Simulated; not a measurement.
# AlGaNH (triplet): PBE-QIDH, RPA-PBE over a scan of the distance Al1–Ga2, cc-pVDZ

Aim: run AlGaNH (triplet) with these functionals over a scan of the distance Al1–Ga2, and hold them against the top wave-function level at the same points.

The runs use an electronic-structure code, Gaussian basis; cc-pVDZ, all electrons in the functionals, frozen cores in the correlation of double hybrids and RPA.

To be run: PBE-QIDH, RPA-PBE, at 2.014 Å; 2.237 Å; 2.500 Å; 2.692 Å; 3.092 Å; 3.441 Å; 3.932 Å; 4.725 Å; 5.433 Å; 6.803 Å; 8.481 Å (not every functional at every point).

29 further runs of the same task are left out: 3 for a mislabelled method, 4 for a known fault of the program, 13 that didn't finish, 9 set aside as unsound or not needed.

**1. What is computed**

The geometry derives from a PBE0/def2-TZVP stationary point (not a proven minimum). One bond is set to the value named and the two fragments are kept rigid. No spin-orbit coupling is included. The filled d shell of Ga may be among the frozen orbitals whatever the setting's name suggests; the logs give the count.

4 atoms, charge 0, spin multiplicity 3.

Atoms are counted from 1 here; the program's logs count them from 0.

Bond lengths: Al1–Ga2 2.500 Å, Ga2–N3 1.751 Å, N3–H4 1.022 Å. Angles: Al1–Ga2–N3 166.9°, Ga2–N3–H4 114.7°.

No dispersion term is added.

The geometry shown and the zero of energy belong to the point 2.500 Å. The yardstick, UCCSD(T), and other wave-function levels (R restricted, U unrestricted, valence and pair active spaces) come from earlier runs.

**2. PBE-QIDH, 2.014 Å**

File in.yaml:

```yaml
crystal:
  periodic: [false, false, false]
  atoms:
    - {symbol: Al, position_ang: [0.000025, -0.119823, 2.517265]}
    - {symbol: Ga, position_ang: [0.000050, -0.026931, 0.505409]}
    - {symbol: N, position_ang: [0.000016, -0.344269, -1.217044]}
    - {symbol: H, position_ang: [-0.000092, 0.491022, -1.805630]}
basis:
  gaussian: {orbitals: cc-pVDZ}
magnetization: {spin_polarized: true, initial_magnetization: 2}
hamiltonian: {xc: {name: PBE-QIDH}}
correlation: {electrons: outside_noble_gas}
```

The run is started by

```sh
dft run in.yaml --threads 1 --pin off --events-out ev --progress --plain --max-ram 2393MiB
```

Standard output:

```text
Functional definition: PBE-QIDH
  name "PBE-QIDH"
  cite "Brémond, Sancho-García, Pérez-Jiménez & Adamo, J. Chem. Phys. 141, 031101 (2014) doi:10.1063/1.4890314"
  cite "Perdew, Burke & Ernzerhof, Phys. Rev. Lett. 77, 3865 (1996) doi:10.1103/PhysRevLett.77.3865"
  parameter a = 3^(-1/3)
  parameter c = 1/3
  exchange = (1 - a)*pbe_x + a*exact_x
  correlation = (1 - c)*pbe_c + c*(mp2_os + mp2_ss)
686 factors; integrals over basis functions are off by at most 9.3e-4 eV
mean field evaluation 1: about -60438.3942 eV, gradient 3.8e1 eV
mean field evaluation 2: about -60438.3990 eV, gradient 3.8e1 eV
mean field evaluation 4: about -60445.8901 eV, gradient 9.3e0 eV
mean field evaluation 8: about -60447.0356 eV, gradient 2.0e-1 eV
mean field evaluation 16: about -60447.2860 eV, gradient 2.1e0 eV
mean field evaluation 32: about -60447.2096 eV, gradient 6.0e-1 eV
mean field evaluation 64: about -60447.2685 eV, gradient 2.6e-1 eV
mean field evaluation 96: about -60446.7866 eV, gradient 1.2e0 eV
mean field evaluation 128: about -60447.2805 eV, gradient 1.6e-1 eV
mean field evaluation 160: about -60419.2142 eV, gradient 2.3e1 eV
mean field evaluation 192: about -60447.1303 eV, gradient 1.4e0 eV
mean field -60447.57941518 eV, -2221.4075706670 hartree, gradient 8.6e-6 eV, S^2 2.780591; 9 other end points of the search recorded, 0 dependent functions left out
20 core orbitals not correlated: weight in the atoms' cores, before any rotation towards them, 0.852 or more for the frozen orbitals, at most 0.142 for the correlated occupied ones
reference -60447.57942605 eV, -2221.4075710662 hartree; 7, 5 occupied and 37, 39 virtual orbitals, 686 factors
second order -6.90747067 eV of doubles, -0.00000000 eV of singles
Total energy: -60449.88191627 eV, -2221.4921860212 hartree
```

Wall time 26 s (1 thread of Arm Neoverse V2, shared host).

From the report: ⟨S²⟩ of the determinant 2.781 (pure triplet: 2.00). The determinant is far from a pure spin state, so its energy mixes those of several spin states (harmless only where they are near-degenerate, as at dissociation).

**3. PBE-QIDH, 2.237 Å**

File in.yaml:

```yaml
crystal:
  periodic: [false, false, false]
  atoms:
    - {symbol: Al, position_ang: [0.000023, -0.127537, 2.684337]}
    - {symbol: Ga, position_ang: [0.000051, -0.024359, 0.449718]}
    - {symbol: N, position_ang: [0.000017, -0.341697, -1.272735]}
    - {symbol: H, position_ang: [-0.000091, 0.493594, -1.861321]}
basis:
  gaussian: {orbitals: cc-pVDZ}
magnetization: {spin_polarized: true, initial_magnetization: 2}
hamiltonian: {xc: {name: PBE-QIDH}}
correlation: {electrons: outside_noble_gas}
```

Same command.

Standard output, shortened:

```text
Functional definition: PBE-QIDH
  name "PBE-QIDH"
  cite "Brémond, Sancho-García, Pérez-Jiménez & Adamo, J. Chem. Phys. 141, 031101 (2014) doi:10.1063/1.4890314"
  cite "Perdew, Burke & Ernzerhof, Phys. Rev. Lett. 77, 3865 (1996) doi:10.1103/PhysRevLett.77.3865"
[...]
686 factors; integrals over basis functions are off by at most 9.3e-4 eV
[...]
mean field -60448.31748895 eV, -2221.4346943777 hartree, gradient 2.4e-6 eV, S^2 2.699693; 18 other end points of the search recorded, 0 dependent functions left out
20 core orbitals not correlated: weight in the atoms' cores, before any rotation towards them, 0.857 or more for the frozen orbitals, at most 0.138 for the correlated occupied ones
reference -60448.31749987 eV, -2221.4346947790 hartree; 7, 5 occupied and 37, 39 virtual orbitals, 686 factors
second order -7.21838288 eV of doubles, -0.00000000 eV of singles
Total energy: -60450.72362750 eV, -2221.5231183384 hartree
```

It took 46 s on 1 thread of Arm Neoverse V2, shared host.

From the report: ⟨S²⟩ of the determinant 2.700 (pure triplet: 2.00). The determinant is far from a pure spin state, so its energy mixes those of several spin states (harmless only where they are near-degenerate, as at dissociation).

**4. PBE-QIDH, 2.500 Å**

File in.yaml:

```yaml
crystal:
  periodic: [false, false, false]
  atoms:
    - {symbol: Al, position_ang: [0.000021, -0.136638, 2.881445]}
    - {symbol: Ga, position_ang: [0.000052, -0.021326, 0.384016]}
    - {symbol: N, position_ang: [0.000018, -0.338664, -1.338437]}
    - {symbol: H, position_ang: [-0.000090, 0.496627, -1.927023]}
basis:
  gaussian: {orbitals: cc-pVDZ}
magnetization: {spin_polarized: true, initial_magnetization: 2}
hamiltonian: {xc: {name: PBE-QIDH}}
correlation: {electrons: outside_noble_gas}
```

The command is unchanged.

Standard output, shortened:

```text
Functional definition: PBE-QIDH
  name "PBE-QIDH"
  cite "Brémond, Sancho-García, Pérez-Jiménez & Adamo, J. Chem. Phys. 141, 031101 (2014) doi:10.1063/1.4890314"
  cite "Perdew, Burke & Ernzerhof, Phys. Rev. Lett. 77, 3865 (1996) doi:10.1103/PhysRevLett.77.3865"
[...]
686 factors; integrals over basis functions are off by at most 9.3e-4 eV
[...]
mean field -60448.54718302 eV, -2221.4431354790 hartree, gradient 2.1e-6 eV, S^2 2.106341; 12 other end points of the search recorded, 0 dependent functions left out
20 core orbitals not correlated: weight in the atoms' cores, before any rotation towards them, 0.763 or more for the frozen orbitals, at most 0.233 for the correlated occupied ones
reference -60448.54719371 eV, -2221.4431358720 hartree; 7, 5 occupied and 37, 39 virtual orbitals, 686 factors
second order -6.88383773 eV of doubles, -0.00000000 eV of singles
Total energy: -60450.84180629 eV, -2221.5274613288 hartree
```

Run time: 31 s. Hardware: 1 thread of Arm Neoverse V2, shared host.

From the report: ⟨S²⟩ of the determinant 2.106 (pure triplet: 2.00).

**5. PBE-QIDH, 2.692 Å**

File in.yaml:

```yaml
crystal:
  periodic: [false, false, false]
  atoms:
    - {symbol: Al, position_ang: [0.000019, -0.143276, 3.025224]}
    - {symbol: Ga, position_ang: [0.000052, -0.019113, 0.336089]}
    - {symbol: N, position_ang: [0.000018, -0.336451, -1.386364]}
    - {symbol: H, position_ang: [-0.000090, 0.498840, -1.974950]}
basis:
  gaussian: {orbitals: cc-pVDZ}
magnetization: {spin_polarized: true, initial_magnetization: 2}
hamiltonian: {xc: {name: PBE-QIDH}}
correlation: {electrons: outside_noble_gas}
```

Same command.

Standard output, shortened:

```text
Functional definition: PBE-QIDH
  name "PBE-QIDH"
  cite "Brémond, Sancho-García, Pérez-Jiménez & Adamo, J. Chem. Phys. 141, 031101 (2014) doi:10.1063/1.4890314"
  cite "Perdew, Burke & Ernzerhof, Phys. Rev. Lett. 77, 3865 (1996) doi:10.1103/PhysRevLett.77.3865"
[...]
686 factors; integrals over basis functions are off by at most 9.3e-4 eV
[...]
mean field -60448.58330503 eV, -2221.4444629383 hartree, gradient 1.1e-8 eV, S^2 2.030435; 13 other end points of the search recorded, 0 dependent functions left out
20 core orbitals not correlated: weight in the atoms' cores, before any rotation towards them, 0.754 or more for the frozen orbitals, at most 0.241 for the correlated occupied ones
reference -60448.58331590 eV, -2221.4444633381 hartree; 7, 5 occupied and 37, 39 virtual orbitals, 686 factors
second order -6.90798140 eV of doubles, -0.00000000 eV of singles
Total energy: -60450.88597637 eV, -2221.5290845495 hartree
```

Run time: 46 s. Hardware: 1 thread of Arm Neoverse V2, shared host.

From the report: ⟨S²⟩ of the determinant 2.030 (pure triplet: 2.00).

From 2.500 Å: -0.044 eV.

**6. PBE-QIDH, 3.092 Å**

File in.yaml:

```yaml
crystal:
  periodic: [false, false, false]
  atoms:
    - {symbol: Al, position_ang: [0.000015, -0.157113, 3.324905]}
    - {symbol: Ga, position_ang: [0.000054, -0.014501, 0.236196]}
    - {symbol: N, position_ang: [0.000020, -0.331839, -1.486257]}
    - {symbol: H, position_ang: [-0.000088, 0.503452, -2.074843]}
basis:
  gaussian: {orbitals: cc-pVDZ}
magnetization: {spin_polarized: true, initial_magnetization: 2}
hamiltonian: {xc: {name: PBE-QIDH}}
correlation: {electrons: outside_noble_gas}
```

Launched as before.

Standard output, shortened:

```text
Functional definition: PBE-QIDH
  name "PBE-QIDH"
  cite "Brémond, Sancho-García, Pérez-Jiménez & Adamo, J. Chem. Phys. 141, 031101 (2014) doi:10.1063/1.4890314"
  cite "Perdew, Burke & Ernzerhof, Phys. Rev. Lett. 77, 3865 (1996) doi:10.1103/PhysRevLett.77.3865"
[...]
686 factors; integrals over basis functions are off by at most 9.2e-4 eV
[...]
mean field -60448.38953933 eV, -2221.4373421802 hartree, gradient 1.2e-8 eV, S^2 2.022455; 7 other end points of the search recorded, 0 dependent functions left out
20 core orbitals not correlated: weight in the atoms' cores, before any rotation towards them, 0.754 or more for the frozen orbitals, at most 0.241 for the correlated occupied ones
reference -60448.38955063 eV, -2221.4373425954 hartree; 7, 5 occupied and 37, 39 virtual orbitals, 686 factors
second order -6.82787825 eV of doubles, -0.00000000 eV of singles
Total energy: -60450.66551004 eV, -2221.5209825613 hartree
```

Run time: 34 s. Hardware: 1 thread of Arm Neoverse V2, shared host.

From the report: ⟨S²⟩ of the determinant 2.022 (pure triplet: 2.00).

From 2.500 Å: +0.176 eV.

**7. PBE-QIDH, 3.441 Å**

File in.yaml:

```yaml
crystal:
  periodic: [false, false, false]
  atoms:
    - {symbol: Al, position_ang: [0.000012, -0.169186, 3.586376]}
    - {symbol: Ga, position_ang: [0.000055, -0.010476, 0.149039]}
    - {symbol: N, position_ang: [0.000021, -0.327814, -1.573414]}
    - {symbol: H, position_ang: [-0.000087, 0.507477, -2.162000]}
basis:
  gaussian: {orbitals: cc-pVDZ}
magnetization: {spin_polarized: true, initial_magnetization: 2}
hamiltonian: {xc: {name: PBE-QIDH}}
correlation: {electrons: outside_noble_gas}
```

The command is unchanged.

Standard output, shortened:

```text
Functional definition: PBE-QIDH
  name "PBE-QIDH"
  cite "Brémond, Sancho-García, Pérez-Jiménez & Adamo, J. Chem. Phys. 141, 031101 (2014) doi:10.1063/1.4890314"
  cite "Perdew, Burke & Ernzerhof, Phys. Rev. Lett. 77, 3865 (1996) doi:10.1103/PhysRevLett.77.3865"
[...]
686 factors; integrals over basis functions are off by at most 9.2e-4 eV
[...]
mean field -60448.23667356 eV, -2221.4317244668 hartree, gradient 1.8e-8 eV, S^2 2.046452; 7 other end points of the search recorded, 0 dependent functions left out
20 core orbitals not correlated: weight in the atoms' cores, before any rotation towards them, 0.772 or more for the frozen orbitals, at most 0.223 for the correlated occupied ones
reference -60448.23668500 eV, -2221.4317248875 hartree; 7, 5 occupied and 37, 39 virtual orbitals, 686 factors
second order -6.76823049 eV of doubles, -0.00000000 eV of singles
Total energy: -60450.49276183 eV, -2221.5146341818 hartree
```

Wall time 24 s (1 thread of Arm Neoverse V2, shared host).

From the report: ⟨S²⟩ of the determinant 2.046 (pure triplet: 2.00).

From 2.500 Å: +0.349 eV.

**8. PBE-QIDH, 3.932 Å**

File in.yaml:

```yaml
crystal:
  periodic: [false, false, false]
  atoms:
    - {symbol: Al, position_ang: [0.000007, -0.186171, 3.954235]}
    - {symbol: Ga, position_ang: [0.000056, -0.004815, 0.026419]}
    - {symbol: N, position_ang: [0.000022, -0.322153, -1.696034]}
    - {symbol: H, position_ang: [-0.000086, 0.513138, -2.284620]}
basis:
  gaussian: {orbitals: cc-pVDZ}
magnetization: {spin_polarized: true, initial_magnetization: 2}
hamiltonian: {xc: {name: PBE-QIDH}}
correlation: {electrons: outside_noble_gas}
```

Launched as before.

Standard output, shortened:

```text
Functional definition: PBE-QIDH
  name "PBE-QIDH"
  cite "Brémond, Sancho-García, Pérez-Jiménez & Adamo, J. Chem. Phys. 141, 031101 (2014) doi:10.1063/1.4890314"
  cite "Perdew, Burke & Ernzerhof, Phys. Rev. Lett. 77, 3865 (1996) doi:10.1103/PhysRevLett.77.3865"
[...]
687 factors; integrals over basis functions are off by at most 9.2e-4 eV
[...]
mean field -60448.11995787 eV, -2221.4274352443 hartree, gradient 4.1e-9 eV, S^2 2.071011; 7 other end points of the search recorded, 0 dependent functions left out
20 core orbitals not correlated: weight in the atoms' cores, before any rotation towards them, 0.789 or more for the frozen orbitals, at most 0.205 for the correlated occupied ones
reference -60448.11996971 eV, -2221.4274356795 hartree; 7, 5 occupied and 37, 39 virtual orbitals, 687 factors
second order -6.74310942 eV of doubles, -0.00000000 eV of singles
Total energy: -60450.36767285 eV, -2221.5100372463 hartree
```

Run time: 31 s. Hardware: 1 thread of Arm Neoverse V2, shared host.

From the report: ⟨S²⟩ of the determinant 2.071 (pure triplet: 2.00).

From 2.500 Å: +0.474 eV.

**9. PBE-QIDH, 4.725 Å**

File in.yaml:

```yaml
crystal:
  periodic: [false, false, false]
  atoms:
    - {symbol: Al, position_ang: [0.000000, -0.213603, 4.548352]}
    - {symbol: Ga, position_ang: [0.000059, 0.004329, -0.171620]}
    - {symbol: N, position_ang: [0.000025, -0.313009, -1.894073]}
    - {symbol: H, position_ang: [-0.000083, 0.522282, -2.482659]}
basis:
  gaussian: {orbitals: cc-pVDZ}
magnetization: {spin_polarized: true, initial_magnetization: 2}
hamiltonian: {xc: {name: PBE-QIDH}}
correlation: {electrons: outside_noble_gas}
```

Same command.

Standard output, shortened:

```text
Functional definition: PBE-QIDH
  name "PBE-QIDH"
  cite "Brémond, Sancho-García, Pérez-Jiménez & Adamo, J. Chem. Phys. 141, 031101 (2014) doi:10.1063/1.4890314"
  cite "Perdew, Burke & Ernzerhof, Phys. Rev. Lett. 77, 3865 (1996) doi:10.1103/PhysRevLett.77.3865"
[...]
687 factors; integrals over basis functions are off by at most 9.2e-4 eV
[...]
mean field -60448.04440149 eV, -2221.4246585986 hartree, gradient 2.1e-9 eV, S^2 2.083207; 7 other end points of the search recorded, 0 dependent functions left out
20 core orbitals not correlated: weight in the atoms' cores, before any rotation towards them, 0.801 or more for the frozen orbitals, at most 0.194 for the correlated occupied ones
reference -60448.04441398 eV, -2221.4246590577 hartree; 7, 5 occupied and 37, 39 virtual orbitals, 687 factors
second order -6.75862220 eV of doubles, -0.00000000 eV of singles
Total energy: -60450.29728805 eV, -2221.5074506526 hartree
```

Wall time 30 s (1 thread of Arm Neoverse V2, shared host).

From the report: ⟨S²⟩ of the determinant 2.083 (pure triplet: 2.00).

From 2.500 Å: +0.545 eV.

**10. PBE-QIDH, 5.433 Å**

File in.yaml:

```yaml
crystal:
  periodic: [false, false, false]
  atoms:
    - {symbol: Al, position_ang: [-0.000007, -0.238094, 5.078786]}
    - {symbol: Ga, position_ang: [0.000061, 0.012493, -0.348431]}
    - {symbol: N, position_ang: [0.000027, -0.304845, -2.070884]}
    - {symbol: H, position_ang: [-0.000081, 0.530446, -2.659470]}
basis:
  gaussian: {orbitals: cc-pVDZ}
magnetization: {spin_polarized: true, initial_magnetization: 2}
hamiltonian: {xc: {name: PBE-QIDH}}
correlation: {electrons: outside_noble_gas}
```

Same command.

Standard output, shortened:

```text
Functional definition: PBE-QIDH
  name "PBE-QIDH"
  cite "Brémond, Sancho-García, Pérez-Jiménez & Adamo, J. Chem. Phys. 141, 031101 (2014) doi:10.1063/1.4890314"
  cite "Perdew, Burke & Ernzerhof, Phys. Rev. Lett. 77, 3865 (1996) doi:10.1103/PhysRevLett.77.3865"
[...]
687 factors; integrals over basis functions are off by at most 9.2e-4 eV
[...]
mean field -60448.02194676 eV, -2221.4238334024 hartree, gradient 8.4e-11 eV, S^2 2.086869; 6 other end points of the search recorded, 0 dependent functions left out
20 core orbitals not correlated: weight in the atoms' cores, before any rotation towards them, 0.807 or more for the frozen orbitals, at most 0.188 for the correlated occupied ones
reference -60448.02195981 eV, -2221.4238338820 hartree; 7, 5 occupied and 37, 39 virtual orbitals, 687 factors
second order -6.78285283 eV of doubles, -0.00000000 eV of singles
Total energy: -60450.28291075 eV, -2221.5069222967 hartree
```

Wall time 28 s (1 thread of Arm Neoverse V2, shared host).

From the report: ⟨S²⟩ of the determinant 2.087 (pure triplet: 2.00).

From 2.500 Å: +0.559 eV.

**11. PBE-QIDH, 6.803 Å**

File in.yaml:

```yaml
crystal:
  periodic: [false, false, false]
  atoms:
    - {symbol: Al, position_ang: [-0.000019, -0.285486, 6.105193]}
    - {symbol: Ga, position_ang: [0.000065, 0.028290, -0.690567]}
    - {symbol: N, position_ang: [0.000031, -0.289048, -2.413020]}
    - {symbol: H, position_ang: [-0.000077, 0.546243, -3.001606]}
basis:
  gaussian: {orbitals: cc-pVDZ}
magnetization: {spin_polarized: true, initial_magnetization: 2}
hamiltonian: {xc: {name: PBE-QIDH}}
correlation: {electrons: outside_noble_gas}
```

Launched as before.

Standard output, shortened:

```text
Functional definition: PBE-QIDH
  name "PBE-QIDH"
  cite "Brémond, Sancho-García, Pérez-Jiménez & Adamo, J. Chem. Phys. 141, 031101 (2014) doi:10.1063/1.4890314"
  cite "Perdew, Burke & Ernzerhof, Phys. Rev. Lett. 77, 3865 (1996) doi:10.1103/PhysRevLett.77.3865"
[...]
687 factors; integrals over basis functions are off by at most 9.2e-4 eV
[...]
mean field -60448.01100717 eV, -2221.4234313799 hartree, gradient 1.5e-10 eV, S^2 2.089231; 6 other end points of the search recorded, 0 dependent functions left out
20 core orbitals not correlated: weight in the atoms' cores, before any rotation towards them, 0.812 or more for the frozen orbitals, at most 0.183 for the correlated occupied ones
reference -60448.01102109 eV, -2221.4234318917 hartree; 7, 5 occupied and 37, 39 virtual orbitals, 687 factors
second order -6.80844315 eV of doubles, -0.00000000 eV of singles
Total energy: -60450.28050214 eV, -2221.5068337819 hartree
```

It took 38 s on 1 thread of Arm Neoverse V2, shared host.

From the report: ⟨S²⟩ of the determinant 2.089 (pure triplet: 2.00).

From 2.500 Å: +0.561 eV.

**12. RPA-PBE, 2.014 Å**

File in.yaml:

```yaml
crystal:
  periodic: [false, false, false]
  atoms:
    - {symbol: Al, position_ang: [0.000025, -0.119823, 2.517265]}
    - {symbol: Ga, position_ang: [0.000050, -0.026931, 0.505409]}
    - {symbol: N, position_ang: [0.000016, -0.344269, -1.217044]}
    - {symbol: H, position_ang: [-0.000092, 0.491022, -1.805630]}
basis:
  gaussian: {orbitals: cc-pVDZ}
magnetization: {spin_polarized: true, initial_magnetization: 2}
hamiltonian: {xc: {name: PBE}}
correlation: {method: rpa, electrons: outside_noble_gas}
```

Same command.

Standard output, shortened:

```text
Functional definition: PBE
  name "PBE"
  cite "Perdew, Burke & Ernzerhof, Phys. Rev. Lett. 77, 3865 (1996) doi:10.1103/PhysRevLett.77.3865"
  parent pbe
[...]
686 factors; integrals over basis functions are off by at most 9.3e-4 eV
[...]
mean field -60462.92374302 eV, -2221.9714643144 hartree, gradient 2.5e-6 eV, S^2 2.028628; 8 other end points of the search recorded, 0 dependent functions left out
20 core orbitals not correlated: weight in the atoms' cores, before any rotation towards them, 0.825 or more for the frozen orbitals, at most 0.162 for the correlated occupied ones
reference -60407.94120822 eV, -2219.9508934289 hartree; 7, 5 occupied and 37, 39 virtual orbitals, 686 factors
Total energy: -60420.77139021 eV, -2220.4223939205 hartree
```

It took 8.5 s on 1 thread of Arm Neoverse V2, shared host.

From the report: ⟨S²⟩ of the determinant 2.029 (pure triplet: 2.00).

**13. RPA-PBE, 2.237 Å**

File in.yaml:

```yaml
crystal:
  periodic: [false, false, false]
  atoms:
    - {symbol: Al, position_ang: [0.000023, -0.127537, 2.684337]}
    - {symbol: Ga, position_ang: [0.000051, -0.024359, 0.449718]}
    - {symbol: N, position_ang: [0.000017, -0.341697, -1.272735]}
    - {symbol: H, position_ang: [-0.000091, 0.493594, -1.861321]}
basis:
  gaussian: {orbitals: cc-pVDZ}
magnetization: {spin_polarized: true, initial_magnetization: 2}
hamiltonian: {xc: {name: PBE}}
correlation: {method: rpa, electrons: outside_noble_gas}
```

The command is unchanged.

Standard output, shortened:

```text
Functional definition: PBE
  name "PBE"
  cite "Perdew, Burke & Ernzerhof, Phys. Rev. Lett. 77, 3865 (1996) doi:10.1103/PhysRevLett.77.3865"
  parent pbe
[...]
686 factors; integrals over basis functions are off by at most 9.3e-4 eV
[...]
mean field -60463.86579344 eV, -2222.0060840288 hartree, gradient 2.0e-6 eV, S^2 2.009737; 10 other end points of the search recorded, 0 dependent functions left out
20 core orbitals not correlated: weight in the atoms' cores, before any rotation towards them, 0.793 or more for the frozen orbitals, at most 0.196 for the correlated occupied ones
reference -60409.01456197 eV, -2219.9903384517 hartree; 7, 5 occupied and 37, 39 virtual orbitals, 686 factors
Total energy: -60421.90393048 eV, -2220.4640140077 hartree
```

Run time: 11 s. Hardware: 1 thread of Arm Neoverse V2, shared host.

From the report: ⟨S²⟩ of the determinant 2.010 (pure triplet: 2.00).

(Continued in part 2 of 2.)
